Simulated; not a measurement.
# The cluster B6Sb6: reading failed and doubtful runs

Aim: try 2 inputs for the cluster B6Sb6 as typed, read how each ends, and find what has to change.

Program: an electronic-structure code, Gaussian basis. Level of theory: the settings change from run to run. These are calculated values, not measurements.

8 further runs of the same task are left out: 6 that didn't finish, 2 set aside as unsound or not needed. Runs told in other sessions of the task aren't counted.

## 1. The molecule

An earlier r2SCAN-D4/def2-SVP relaxation fixed the geometry. Sb takes a core potential in def2 sets; no spin-orbit term is included.

12 atoms, charge 0, spin multiplicity 1.

Atoms are counted from 1 here; the program's logs count them from 0.

Bond lengths: B1–B2 1.724 Å, B1–B3 1.662 Å, B1–B4 1.696 Å, B1–B5 1.735 Å, B1–B6 1.875 Å, B1–Sb8 2.505 Å, B1–Sb10 2.433 Å, B2–B4 1.916 Å, B2–B5 1.797 Å, B2–Sb7 2.280 Å, B2–Sb8 2.266 Å, B3–B5 1.842 Å, B3–Sb9 2.311 Å, B3–Sb10 2.395 Å, B3–Sb12 2.322 Å, B4–B6 1.578 Å, B4–Sb7 2.362 Å, B4–Sb8 2.280 Å and more. Angles: B2–B1–B3 128.1°, B2–B1–B4 68.1°, B2–B1–B5 62.6°, B2–B1–B6 103.8°, B2–B1–Sb8 61.6°, B2–B1–Sb10 120.4°, B3–B1–B4 151.8°, B3–B1–B5 65.6°, B3–B1–B6 99.7°, B3–B1–Sb8 143.5°, B3–B1–Sb10 68.6°, B4–B1–B5 122.6°, B4–B1–B6 52.1°, B4–B1–Sb8 62.3°, B4–B1–Sb10 127.1°, B5–B1–B6 114.5°, B5–B1–Sb8 112.8°, B5–B1–Sb10 102.8° and more.

## 2. Input 1

in.yaml

```yaml
crystal:
  periodic: [false, false, false]
  atoms:
    - {symbol: B, position_ang: [-0.342526, 0.420807, 0.140378]}
    - {symbol: B, position_ang: [1.297901, 0.600897, 0.639074]}
    - {symbol: B, position_ang: [-1.282760, -0.949696, 0.179491]}
    - {symbol: B, position_ang: [0.437033, 1.676083, -0.692991]}
    - {symbol: B, position_ang: [0.490148, -1.003530, 0.677321]}
    - {symbol: B, position_ang: [-0.279676, 0.707600, -1.711268]}
    - {symbol: Sb, position_ang: [2.447960, 0.613015, -1.329716]}
    - {symbol: Sb, position_ang: [0.291029, 2.465414, 1.441128]}
    - {symbol: Sb, position_ang: [-0.847596, -1.887055, 2.246774]}
    - {symbol: Sb, position_ang: [-2.149642, 0.630154, 1.756408]}
    - {symbol: Sb, position_ang: [1.304025, -2.061358, -1.220242]}
    - {symbol: Sb, position_ang: [-1.365897, -1.212341, -2.126358]}
basis:
  gaussian: {orbitals: def2-TZVPP}
magnetization: {spin_polarized: true, initial_magnetization: 2}
hamiltonian: {xc: {name: wB97}}
scf: {lower_state_search: full}
```

Command:

```bash
$ dft run in.yaml --threads 4 --pin off --events-out ev --progress --plain --max-ram 6963MiB
```

The log of the run:

```text
Functional definition: wB97
  name "wB97"
  cite "Chai & Head-Gordon, J. Chem. Phys. 128, 084106 (2008) doi:10.1063/1.2834918"
  cite "Becke, J. Chem. Phys. 107, 8554 (1997) doi:10.1063/1.475007"
  parameter omega = 0.4/bohr
  parameter cx1 = 1.13116
  parameter cx2 = -2.74915
  parameter cx3 = 12.0900
  parameter cx4 = -5.71642
  parameter css1 = -2.55352
  parameter css2 = 11.8926
  parameter css3 = -26.9452
  parameter css4 = 17.0927
  parameter cos1 = 3.99051
  parameter cos2 = -17.0066
  parameter cos3 = 1.07292
  parameter cos4 = 8.88211
  # The coefficients of nought are those of the uniform gas.
  exchange = spin_sum(e_x_unif_sr(omega)*poly(b97_u_x, 1, cx1, cx2, cx3, cx4)) + exact_x_lr(omega)
  correlation = spin_sum(e_c_pw_same_spin*poly(b97_u_same, 1, css1, css2, css3, css4))
      + integral(e_c_pw_opposite_spin*poly(b97_u_opposite, 1, cos1, cos2, cos3, cos4))
3312 factors; their error is unknown
1112 factors; integrals over basis functions are off by at most 9.5e-6 eV
the host lacks memory for fits, so the integrals are decomposed
3956 factors; integrals over basis functions are off by at most 7.9e-4 eV
1112 factors; integrals over basis functions are off by at most 9.5e-6 eV
Error: with its mean field the run needs 9.04 GiB of memory, and 6.79 GiB are given
refused for memory
```

Run time: 21 s. Hardware: 4 threads of Arm Neoverse V2, shared host; peak memory 3.6 GiB.

What is wrong: The program refused the input before any cycle. The line that matters: «with its mean field the run needs 9.04 GiB of memory, and 6.79 GiB are given» The memory limit is under what the program plans for this job. It asks for 9.04 GiB, and 6.79 GiB are there. 

## 3. Input 2

in.yaml

```yaml
crystal:
  periodic: [false, false, false]
  atoms:
    - {symbol: B, position_ang: [-0.323418, 0.422776, 0.159971]}
    - {symbol: B, position_ang: [1.311948, 0.616380, 0.620035]}
    - {symbol: B, position_ang: [-1.310969, -0.939291, 0.169265]}
    - {symbol: B, position_ang: [0.415360, 1.626697, -0.723336]}
    - {symbol: B, position_ang: [0.492047, -1.035563, 0.704759]}
    - {symbol: B, position_ang: [-0.214439, 0.728589, -1.705780]}
    - {symbol: Sb, position_ang: [2.518164, 0.581954, -1.387149]}
    - {symbol: Sb, position_ang: [0.286126, 2.528705, 1.453276]}
    - {symbol: Sb, position_ang: [-0.862517, -1.895311, 2.224200]}
    - {symbol: Sb, position_ang: [-2.129279, 0.674388, 1.743527]}
    - {symbol: Sb, position_ang: [1.301811, -2.091949, -1.184506]}
    - {symbol: Sb, position_ang: [-1.373476, -1.229621, -2.088673]}
basis:
  gaussian: {orbitals: def2-mTZVPP, fitting: {mean_field: def2-universal-jkfit}}
magnetization: {spin_polarized: true, initial_magnetization: 1}
hamiltonian: {xc: {name: BLYP}}
output: {forces: true}
```

Same command.

The log of the run:

```text
Error: a molecule whose nuclei and cores have a total charge of 168 cannot have a net charge of 0 together with 1 unpaired electrons
```

Wall time 0.05 s (4 threads of Arm Neoverse V2, shared host).

Diagnosis: Refused before any calculation. The number of unpaired electrons doesn't fit the electron count. Its coordinates are also moved off the relaxed structure (shortest distance 1.47 Å, against 1.58 Å), and have to be restored too. Fix: make charge and initial_magnetization agree: an even electron count takes an even number of unpaired electrons.

## 4. Summary

```
input             level    ended                                                            cause    time
    1   wB97/def2-TZVPP  refused    the memory limit is under what the program plans for this job    21 s
    2  BLYP/def2-mTZVPP  refused  the number of unpaired electrons doesn't fit the electron count  0.05 s
```

**Reading.** 2 refused.
